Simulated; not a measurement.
# LiTa: a trial structure relaxed, part 3 of 4

Aim: relax a trial structure of LiTa and see where it ends, then test the end with a random kick.

DFT PBE, scalar-relativistic, plane waves, PAW.

## (8) A loose first relaxation (after the kick)

The input, input.yaml:

```yaml
crystal:
  lattice:
    - [1.9729268555, -1.9851931083, 0.0]
    - [1.9729268555, 1.9851931083, 0.0]
    - [-0.1629296736, 0.0, 3.9192658847]
  atoms:
    - { symbol: Li, position: [0.0, 0.0, 0.5] }
    - { symbol: Ta, position: [0.5, 0.5, 0.0] }
basis:
  ecutwfc: 420
kpoints:
  mp_grid: { grid: [6, 6, 4] }
hamiltonian:
  xc: pbe
scf:
  occupations: { method: gaussian, width: 0.1 }
  lower_state_search: "off"
output:
  forces: true
  stress: true
  eigenvalues: true
relax:
  adjacent_minimum: "off"
  f_tol: 0.04
  max_steps: 70
  cell: { stress_tol: 0.4 }
```

The run is started by

```bash
$ dft run input.yaml --threads 1 --pin off --max-ram 2048MiB --backend cpu --events-out ev --progress --plain --runs-dir out
```

Log:

```text
Warning: RAYON_NUM_THREADS=1 ignored (pool sized by the plan → 1); use --threads N
Engine: dft, x86_64-unknown-linux-gnu
Pseudopotentials: kind: paw
Pseudopotential: Li, paw, valence charge 3, recommended cutoff 420 eV (normal), Li.paw
Pseudopotential: Ta, paw, valence charge 13, recommended cutoff 420 eV (normal), Ta.paw
Functional definition: PBE
  parameter kappa = 0.804
  parameter beta = 0.06672455060314922
  exchange = pbe_x(kappa = kappa, mu = beta*pi^2/3)
  correlation = pbe_c(beta = beta)
Crystal: 2 atoms, lattice volume = 30.701 Å³
Basis set: ecut = 420 eV, 605 PW (Γ), exchange–correlation on 40×40×54 points (8 copies of the dense FFT grid, shifted against one another)
Bands: 12, of which v1, the nominal top of the filled ones, is band 8 counted from 1 (7 counted from 0)
Symmetry: 4 space group operations
Space group: C2/m (ITA 12), of the structure as read, at distance tolerance 3.1e-5 Å
k-points: 47 of 144
Non-local potential: Li, projectors of the file, l = 0: 3, l = 1: 2, l = 2: 1
Non-local potential: Ta, projectors of the file, l = 0: 3, l = 1: 2, l = 2: 2, l = 3: 1
PAW form: soft (Blöchl's): semilocal exchange-correlation on the pseudo side does not see the compensation charge
PAW one-centre angular grid: Li, 110 points (default); XC on 64 Gauss nodes
PAW one-centre angular grid: Ta, 590 points (default); XC on 64 Gauss nodes
Initial density: superposition of atomic densities (neutral atoms: chi_scale 0, normalization atom), corrected by the library's trained network
Initial wavefunctions: pseudopotential atomic-orbital guess
Functional: x = pbe(κ = 0.804, μ = 0.2195149727645171), c = pbe(β = 0.06672455060314922)
SCF iter   1: F=—  HF=-10135.669321 eV  |F-HF|=—  |Δ(HF+E_count)|=         —  Δρ=4.90e-3  dr2=4.59e-3  ethr=1.77e-3  ⟨swp⟩=5.1  Hψ=2974  notcnv=0
preconditioner: auto → none  [metal: Δε(μ)=0.028 eV  Ē_g=5.137 eV  σ=0.100 eV  W_gap=0.16  n_scr=6 (ndim 8)  ℏωp=16.4 eV  f_vac=0.000  D(μ)=1.54/eV (n_scr^D=14)  sad-step TF]
SCF iter   2: F=—  HF=-10135.669342 eV  |F-HF|=—  |Δ(HF+E_count)|=   2.10e-5  Δρ=2.86e-3  dr2=1.64e-3  ethr=2.87e-5  ⟨swp⟩=1.4  Hψ=997  notcnv=0
SCF iter   3: F=—  HF=-10135.669247 eV  |F-HF|=—  |Δ(HF+E_count)|=   9.45e-5  Δρ=2.74e-4  dr2=1.55e-5  ethr=1.03e-5  ⟨swp⟩=1.9  Hψ=638  notcnv=0
SCF iter   4: F=—  HF=-10135.669276 eV  |F-HF|=—  |Δ(HF+E_count)|=   2.92e-5  Δρ=6.20e-5  dr2=4.93e-7  ethr=9.66e-8  ⟨swp⟩=2.1  Hψ=710  notcnv=0
iter 5 did not close the SCF: its close was put off for the readings that it lacked (scf_convergence_deferred on its scf_iter line)
SCF iter   5: F=-10135.669277 eV  HF=-10135.669277 eV  |F-HF|=3.57e-8  |Δ(HF+E_count)|=   4.69e-8  Δρ=1.32e-5  dr2=6.01e-8  ethr=3.08e-9  ⟨swp⟩=2.0  Hψ=946  notcnv=0
SCF iter   6: F=-10135.669277 eV  HF=-10135.669277 eV  |F-HF|=9.79e-10  |Δ(HF+E_count)|=   1.57e-8  Δρ=3.44e-6  dr2=2.28e-9  ethr=3.76e-10  ⟨swp⟩=2.3  Hψ=1867  notcnv=0
SCF 1 converged in 6 iterations: F = -10135.669277 eV  dr2 = 2.28e-9
relax step   1: F+E_penalty+E_count = -10135.66927652 eV  Δ(F+E_penalty+E_count) = +0.000e0 eV  max|allowed force component| = 4.260e-29 eV/Å  Δτ_max = 0.0000 Å  P = +1.791 GPa  Ω = 30.701 Å³  (6 SCF iters, dr2 threshold 1.00e-7 eV, accepted)
Crystal: 2 atoms, lattice volume = 31.652 Å³
Basis set: ecut = 420 eV, 625 PW (Γ), exchange–correlation on 40×40×54 points (8 copies of the dense FFT grid, shifted against one another)
Initial density: handed on by an earlier stage of this run
Initial wavefunctions: those handed on with the density
iter 1 solved again at ethr=1.30e-5 eV; its pass at ethr=3.10e-3 eV (dr2=2.09e-3 eV) is discarded
SCF iter   1: F=—  HF=-10135.704987 eV  |F-HF|=—  |Δ(HF+E_count)|=         —  Δρ=2.61e-3  dr2=2.42e-3  ethr=1.30e-5  ⟨swp⟩=2.2  Hψ=4056  notcnv=0
preconditioner: auto → none  [metal: Δε(μ)=0.080 eV  Ē_g=5.057 eV  σ=0.100 eV  W_gap=0.40  n_scr=6 (ndim 8)  ℏωp=16.2 eV  f_vac=0.000  D(μ)=2.00/eV (n_scr^D=20)]
SCF iter   2: F=—  HF=-10135.704628 eV  |F-HF|=—  |Δ(HF+E_count)|=   3.58e-4  Δρ=1.33e-3  dr2=6.17e-4  ethr=1.30e-5  ⟨swp⟩=2.0  Hψ=706  notcnv=0
SCF iter   3: F=—  HF=-10135.704507 eV  |F-HF|=—  |Δ(HF+E_count)|=   1.21e-4  Δρ=7.49e-4  dr2=7.94e-5  ethr=3.85e-6  ⟨swp⟩=2.2  Hψ=732  notcnv=0
SCF iter   4: F=—  HF=-10135.704537 eV  |F-HF|=—  |Δ(HF+E_count)|=   3.03e-5  Δρ=1.44e-4  dr2=3.10e-6  ethr=4.96e-7  ⟨swp⟩=1.4  Hψ=642  notcnv=0
SCF iter   5: F=-10135.704538 eV  HF=-10135.704538 eV  |F-HF|=1.40e-8  |Δ(HF+E_count)|=   6.49e-7  Δρ=1.33e-5  dr2=2.89e-8  ethr=1.25e-9  ⟨swp⟩=3.4  Hψ=2342  notcnv=0
SCF 2 converged in 5 iterations: F = -10135.704538 eV  dr2 = 2.89e-8
relax step   2: F+E_penalty+E_count = -10135.70453797 eV  Δ(F+E_penalty+E_count) = -3.526e-2 eV  max|allowed force component| = 4.314e-29 eV/Å  Δτ_max = 0.0000 Å  P = -0.091 GPa  Ω = 31.652 Å³  energy of the carried Pulay correction = -1.792e-4 eV  (5 SCF iters, dr2 threshold 2.00e-7 eV, accepted)
Crystal: 2 atoms, lattice volume = 31.679 Å³
Basis set: ecut = 420 eV, 649 PW (Γ), exchange–correlation on 40×40×54 points (8 copies of the dense FFT grid, shifted against one another)
iter 1 solved again at ethr=2.34e-5 eV; its pass at ethr=3.10e-3 eV (dr2=3.74e-3 eV) is discarded
SCF iter   1: F=—  HF=-10135.713034 eV  |F-HF|=—  |Δ(HF+E_count)|=         —  Δρ=2.27e-3  dr2=3.77e-3  ethr=2.34e-5  ⟨swp⟩=1.0  Hψ=4042  notcnv=0
preconditioner: auto → none  [metal: Δε(μ)=0.035 eV  Ē_g=5.115 eV  σ=0.100 eV  W_gap=0.20  n_scr=6 (ndim 8)  ℏωp=16.2 eV  f_vac=0.000  D(μ)=2.92/eV (n_scr^D=36)]
SCF iter   2: F=—  HF=-10135.712701 eV  |F-HF|=—  |Δ(HF+E_count)|=   3.33e-4  Δρ=1.46e-3  dr2=1.81e-3  ethr=2.34e-5  ⟨swp⟩=2.0  Hψ=706  notcnv=0
SCF iter   3: F=—  HF=-10135.712263 eV  |F-HF|=—  |Δ(HF+E_count)|=   4.38e-4  Δρ=4.95e-4  dr2=5.17e-5  ethr=1.13e-5  ⟨swp⟩=2.1  Hψ=680  notcnv=0
SCF iter   4: F=—  HF=-10135.712268 eV  |F-HF|=—  |Δ(HF+E_count)|=   5.07e-6  Δρ=8.18e-5  dr2=1.79e-6  ethr=3.23e-7  ⟨swp⟩=1.9  Hψ=714  notcnv=0
SCF iter   5: F=-10135.712268 eV  HF=-10135.712268 eV  |F-HF|=3.86e-8  |Δ(HF+E_count)|=   3.66e-7  Δρ=9.92e-6  dr2=5.40e-8  ethr=1.25e-9  ⟨swp⟩=5.8  Hψ=2670  notcnv=0
SCF 3 converged in 5 iterations: F = -10135.712268 eV  dr2 = 5.40e-8
relax step   3: F+E_penalty+E_count = -10135.71226815 eV  Δ(F+E_penalty+E_count) = -7.730e-3 eV  max|allowed force component| = 0.000e0 eV/Å  Δτ_max = 0.0000 Å  P = +1.150 GPa  Ω = 31.679 Å³  energy of the carried Pulay correction = -1.878e-4 eV  (5 SCF iters, dr2 threshold 2.00e-7 eV, accepted)
[... from here on, the SCF cycles and remarks between the steps are left out ...]
relax step   4: F+E_penalty+E_count = -10135.71601332 eV  Δ(F+E_penalty+E_count) = -3.745e-3 eV  max|allowed force component| = 7.889e-31 eV/Å  Δτ_max = 0.0000 Å  P = -0.243 GPa  Ω = 32.431 Å³  energy of the carried Pulay correction = -3.286e-4 eV  (5 SCF iters, dr2 threshold 2.00e-7 eV, accepted)
relax step   5: F+E_penalty+E_count = -10135.72107287 eV  Δ(F+E_penalty+E_count) = -5.060e-3 eV  max|allowed force component| = 0.000e0 eV/Å  Δτ_max = 0.0000 Å  P = -0.461 GPa  Ω = 33.012 Å³  energy of the carried Pulay correction = -4.370e-4 eV  (5 SCF iters, dr2 threshold 2.00e-7 eV, accepted)
relax step   6: F+E_penalty+E_count = -10135.73600069 eV  Δ(F+E_penalty+E_count) = -1.493e-2 eV  max|allowed force component| = 7.223e-29 eV/Å  Δτ_max = 0.0000 Å  P = -0.635 GPa  Ω = 33.647 Å³  energy of the carried Pulay correction = -5.545e-4 eV  (5 SCF iters, dr2 threshold 2.00e-7 eV, accepted)
relax step   7: F+E_penalty+E_count = -10135.79942068 eV  Δ(F+E_penalty+E_count) = -6.342e-2 eV  max|allowed force component| = 2.524e-29 eV/Å  Δτ_max = 0.0000 Å  P = +0.057 GPa  Ω = 34.087 Å³  energy of the carried Pulay correction = -6.393e-4 eV  (7 SCF iters, dr2 threshold 2.00e-7 eV, accepted)
relax step   8: F+E_penalty+E_count = -10135.93779647 eV  Δ(F+E_penalty+E_count) = -1.384e-1 eV  max|allowed force component| = 7.747e-30 eV/Å  Δτ_max = 0.0000 Å  P = +0.735 GPa  Ω = 34.367 Å³  energy of the carried Pulay correction = -6.961e-4 eV  (7 SCF iters, dr2 threshold 2.00e-7 eV, accepted)
relax step   9: F+E_penalty+E_count = -10136.10066304 eV  Δ(F+E_penalty+E_count) = -1.629e-1 eV  max|allowed force component| = 6.508e-30 eV/Å  Δτ_max = 0.0000 Å  P = +1.042 GPa  Ω = 34.239 Å³  energy of the carried Pulay correction = -6.813e-4 eV  (6 SCF iters, dr2 threshold 2.00e-7 eV, accepted)
relax step  10: F+E_penalty+E_count = -10136.18572979 eV  Δ(F+E_penalty+E_count) = -8.507e-2 eV  max|allowed force component| = 6.705e-30 eV/Å  Δτ_max = 0.0000 Å  P = +1.503 GPa  Ω = 33.745 Å³  energy of the carried Pulay correction = -6.002e-4 eV  (6 SCF iters, dr2 threshold 2.00e-7 eV, accepted)
relax step  11: F+E_penalty+E_count = -10136.18923567 eV  Δ(F+E_penalty+E_count) = -3.506e-3 eV  max|allowed force component| = 0.000e0 eV/Å  Δτ_max = 0.0000 Å  P = +0.647 GPa  Ω = 34.107 Å³  energy of the carried Pulay correction = -6.637e-4 eV  (4 SCF iters, dr2 threshold 2.00e-7 eV, accepted)
relax step  12: F+E_penalty+E_count = -10136.19009987 eV  Δ(F+E_penalty+E_count) = -8.642e-4 eV  max|allowed force component| = 7.494e-30 eV/Å  Δτ_max = 0.0000 Å  P = -0.083 GPa  Ω = 34.429 Å³  energy of the carried Pulay correction = -7.198e-4 eV  (4 SCF iters, dr2 threshold 2.00e-7 eV, accepted)
relax step  13: F+E_penalty+E_count = -10136.20961291 eV  Δ(F+E_penalty+E_count) = -1.951e-2 eV  max|allowed force component| = 7.494e-30 eV/Å  Δτ_max = 0.0000 Å  P = +0.592 GPa  Ω = 34.429 Å³  stress off target by 1.71e0 GPa  SCF on the basis re-selected at this cell (its energy is not comparable with the rows above)  (6 SCF iters)
relax step  14: F+E_penalty+E_count = -10136.21178570 eV  Δ(F+E_penalty+E_count) = -2.173e-3 eV  max|allowed force component| = 0.000e0 eV/Å  Δτ_max = 0.0000 Å  P = +0.116 GPa  Ω = 34.759 Å³  energy of the carried Pulay correction = -6.340e-5 eV  (4 SCF iters, dr2 threshold 2.00e-7 eV, accepted)
relax step  15: F+E_penalty+E_count = -10136.21192347 eV  Δ(F+E_penalty+E_count) = -1.378e-4 eV  max|allowed force component| = 6.114e-30 eV/Å  Δτ_max = 0.0000 Å  P = +0.009 GPa  Ω = 34.856 Å³  energy of the carried Pulay correction = -8.293e-5 eV  (4 SCF iters, dr2 threshold 2.00e-7 eV, accepted)
iter 1 solved again at ethr=4.43e-8 eV; its pass at ethr=3.10e-3 eV (dr2=7.09e-6 eV) is discarded
SCF iter   1: F=—  HF=-10136.211961 eV  |F-HF|=—  |Δ(HF+E_count)|=         —  Δρ=1.03e-4  dr2=1.02e-7  ethr=4.43e-8  ⟨swp⟩=3.2  Hψ=4536  notcnv=0
preconditioner: auto → none  [insulator: Δε(μ)=0.145 eV  Ē_g=5.311 eV  σ=0.100 eV  W_gap=0.65  n_scr=2 (ndim 8)  ℏωp=15.4 eV  f_vac=0.000  D(μ)=0.81/eV (n_scr^D=2)  ε∞_Penn≈9.4]
SCF iter   2: F=—  HF=-10136.211999 eV  |F-HF|=—  |Δ(HF+E_count)|=   3.83e-5  Δρ=5.15e-5  dr2=2.75e-8  ethr=6.36e-10  ⟨swp⟩=2.0  Hψ=887  notcnv=0
SCF iter   3: F=—  HF=-10136.212005 eV  |F-HF|=—  |Δ(HF+E_count)|=   5.78e-6  Δρ=6.71e-6  dr2=4.92e-8  ethr=1.72e-10  ⟨swp⟩=2.0  Hψ=705  notcnv=0
SCF iter   4: F=-10136.212005 eV  HF=-10136.212005 eV  |F-HF|=1.20e-10  |Δ(HF+E_count)|=   2.80e-8  Δρ=8.25e-7  dr2=4.22e-10  ethr=8.00e-12  ⟨swp⟩=3.4  Hψ=2102  notcnv=0
SCF 16 converged in 4 iterations: F = -10136.212005 eV  dr2 = 4.22e-10
relax step  16: F+E_penalty+E_count = -10136.21200497 eV  Δ(F+E_penalty+E_count) = -8.150e-5 eV  max|allowed force component| = 6.903e-30 eV/Å  Δτ_max = 0.0000 Å  P = +0.009 GPa  Ω = 34.856 Å³  stress off target by 1.20e-2 GPa  SCF on the basis re-selected at this cell (its energy is not comparable with the rows above)  (4 SCF iters)
basis re-selected at this cell: Δ(F+E_penalty+E_count) = -8.150e-5 eV, ΔP = +0.000 GPa vs the last step (what re-selecting the basis moved, of the pressure what is left beyond the Pulay correction that the steps carried, after the strain that the cell walked since its last selection, with what the two solves' SCF thresholds leave and, on support functions, any second-order correction that the steps lacked; it is no measure of the basis error at this ecutwfc). This SCF's stress stands 1.20e-2 GPa from its target on what of the cell is left free (relax.cell.stress_tol is 4.00e-1 GPa) and its largest allowed force component is 6.90e-30 eV/Å (relax.f_tol is 4.00e-2 eV/Å): within both
SCF converged after 4 iterations
Free energy (F): -10136.212005 eV
Harris-Foulkes:  -10136.212005 eV  (|F-HF|=1.20e-10)
Internal energy: -10136.207951 eV  (E = F + TS)
E sigma→0 (E₀):  -10136.209978 eV
Entropy (-TS):   -0.004054 eV (-2.027 meV/atom)
Fermi energy:    10.094487 eV
--- Per-component energies (eV) ---
  E_band       = -275.679245
  E_kinetic    = 387.435922
  E_local      = -1167.246275  (includes V_loc(G=0)·N_el)
  E_nonlocal   = -17.096308
  E_hartree    = 431.813605
  E_xc         = -228.269895
  E_vxc        = -216.695615  (∫ρ·V_xc dr)
  E_paw        = -8417.815743  (= ΣΔE_a)
  E_vpaw       = -125.704879  (= ΣTr[D̂ρ^β])
  E_aug_tail   = 0.000173  (compensation charges beyond the density's cutoff)
  E_ewald      = -1125.029429
  E_smearing   = -0.004054  (= −TS)
  E_closure    = 0.000000  (closes the sum)
  Σ components = -10136.212005   (vs F -10136.212005, Δ=0.00e0)
--- Forces (eV/Å), atoms counted from 1 ---
  atom   1  Li    -0.00000000     0.00000000     0.00000000
  atom   2  Ta    -0.00000000     0.00000000    -0.00000000
  max |Σ_I F_I| component: 1.38e-29 eV/Å
--- Stress (GPa, compression-positive) ---
        0.004735       0.000000       0.001614
        0.000000       0.011253       0.000000
        0.001614       0.000000       0.011667
  P = ⅓ Tr σ = 0.0092 GPa (0.092 kbar)
--- Band table (eV; the first three rows and the last of 47) ---
  k-point 0: bands = ["-57.0817", "-35.1614", "-23.7796", "-22.9433", "-22.5936", "3.7720", "7.6685", "9.5916", "9.7796", "13.7027", "14.8111", "15.6801"]
  k-point 1: bands = ["-57.0817", "-35.1615", "-23.7794", "-22.9433", "-22.5936", "3.8731", "7.6889", "9.3032", "9.5932", "13.7126", "14.7826", "15.6689"]
  k-point 2: bands = ["-57.0817", "-35.1616", "-23.7792", "-22.9433", "-22.5936", "3.9827", "7.7256", "8.8576", "9.5948", "13.7154", "14.7545", "15.6578"]
  k-point 46: bands = ["-56.8611", "-35.1101", "-24.3870", "-23.5995", "-23.4541", "6.3846", "8.0468", "12.2517", "12.2956", "14.4916", "14.7746", "15.5245"]
--- Relaxed structure (14 steps of the walk, 14 accepted, 2 SCFs on fresh bases) ---
  F+E_penalty+E_count = -10136.21200497 eV   max|allowed force component| = 6.903e-30 eV/Å   (the final SCF, on the basis selected at the relaxed cell)
  cell:  # Å, volume = 34.8565 Å³
    - [1.5072180648336126, -2.2159391257782826, 0.022803197888536027]
    - [1.5072180648336126, 2.2159391257782826, 0.022803197888536027]
    - [-0.07917108095787782, 1.292777018500664e-32, 5.216990841234018]
  atoms:
    - { symbol: Li, position: [0.0, 0.0, 0.5] }
    - { symbol: Ta, position: [0.5, 0.5, 0.0] }
```

Run time: 11 s. Hardware: 1 thread of Intel Xeon 6975P-C (Granite Rapids), shared host; peak memory 0.38 GiB.

Relaxation path:

| step | E - E(step 1) (eV/cell) | largest force component (eV/Å) | pressure (GPa) | volume (Å³) |
| --- | --- | --- | --- | --- |
| 1 | 0.0000 | 0.0000 | 1.79 | 30.70 |
| 2 | -0.0353 | 0.0000 | -0.09 | 31.65 |
| 3 | -0.0430 | 0.0000 | 1.15 | 31.68 |
| 4 | -0.0467 | 0.0000 | -0.24 | 32.43 |
| 5 | -0.0518 | 0.0000 | -0.46 | 33.01 |
| 6 | -0.0667 | 0.0000 | -0.63 | 33.65 |
| 7 | -0.1301 | 0.0000 | 0.06 | 34.09 |
| 8 | -0.2685 | 0.0000 | 0.74 | 34.37 |
| 9 | -0.4314 | 0.0000 | 1.04 | 34.24 |
| 10 | -0.5165 | 0.0000 | 1.50 | 33.75 |
| 11 | -0.5200 | 0.0000 | 0.65 | 34.11 |
| 12 | -0.5208 | 0.0000 | -0.08 | 34.43 |
| 13 | -0.5403 | 0.0000 | 0.59 | 34.43 |
| 14 | -0.5425 | 0.0000 | 0.12 | 34.76 |
| 15 | -0.5426 | 0.0000 | 0.01 | 34.86 |
| 16 | -0.5427 | 0.0000 | 0.01 | 34.86 |

Step 1 is the start. Steps 13, 16 each repeat the geometry before them on a plane-wave basis chosen anew, so the energy can jump there without any move.

Lengths and angles in the start's conventional setting:

|  | before | after | change |
| --- | --- | --- | --- |
| a (Å) | 3.946 | 3.015 | -23.6 % |
| b (Å) | 3.970 | 4.432 | +11.6 % |
| c (Å) | 3.923 | 5.218 | +33.0 % |
| β (°) | 92.38 | 90.00 | -2.6 % |
| volume (Å³/atom) | 15.35 | 17.43 | +13.5 % |
| shortest distance (Å) | 2.724 | 2.680 | -1.6 % |
| space group (0.01 Å) | C2/m | Cmmm | changed |

(Part 3 of 4 ends here.)
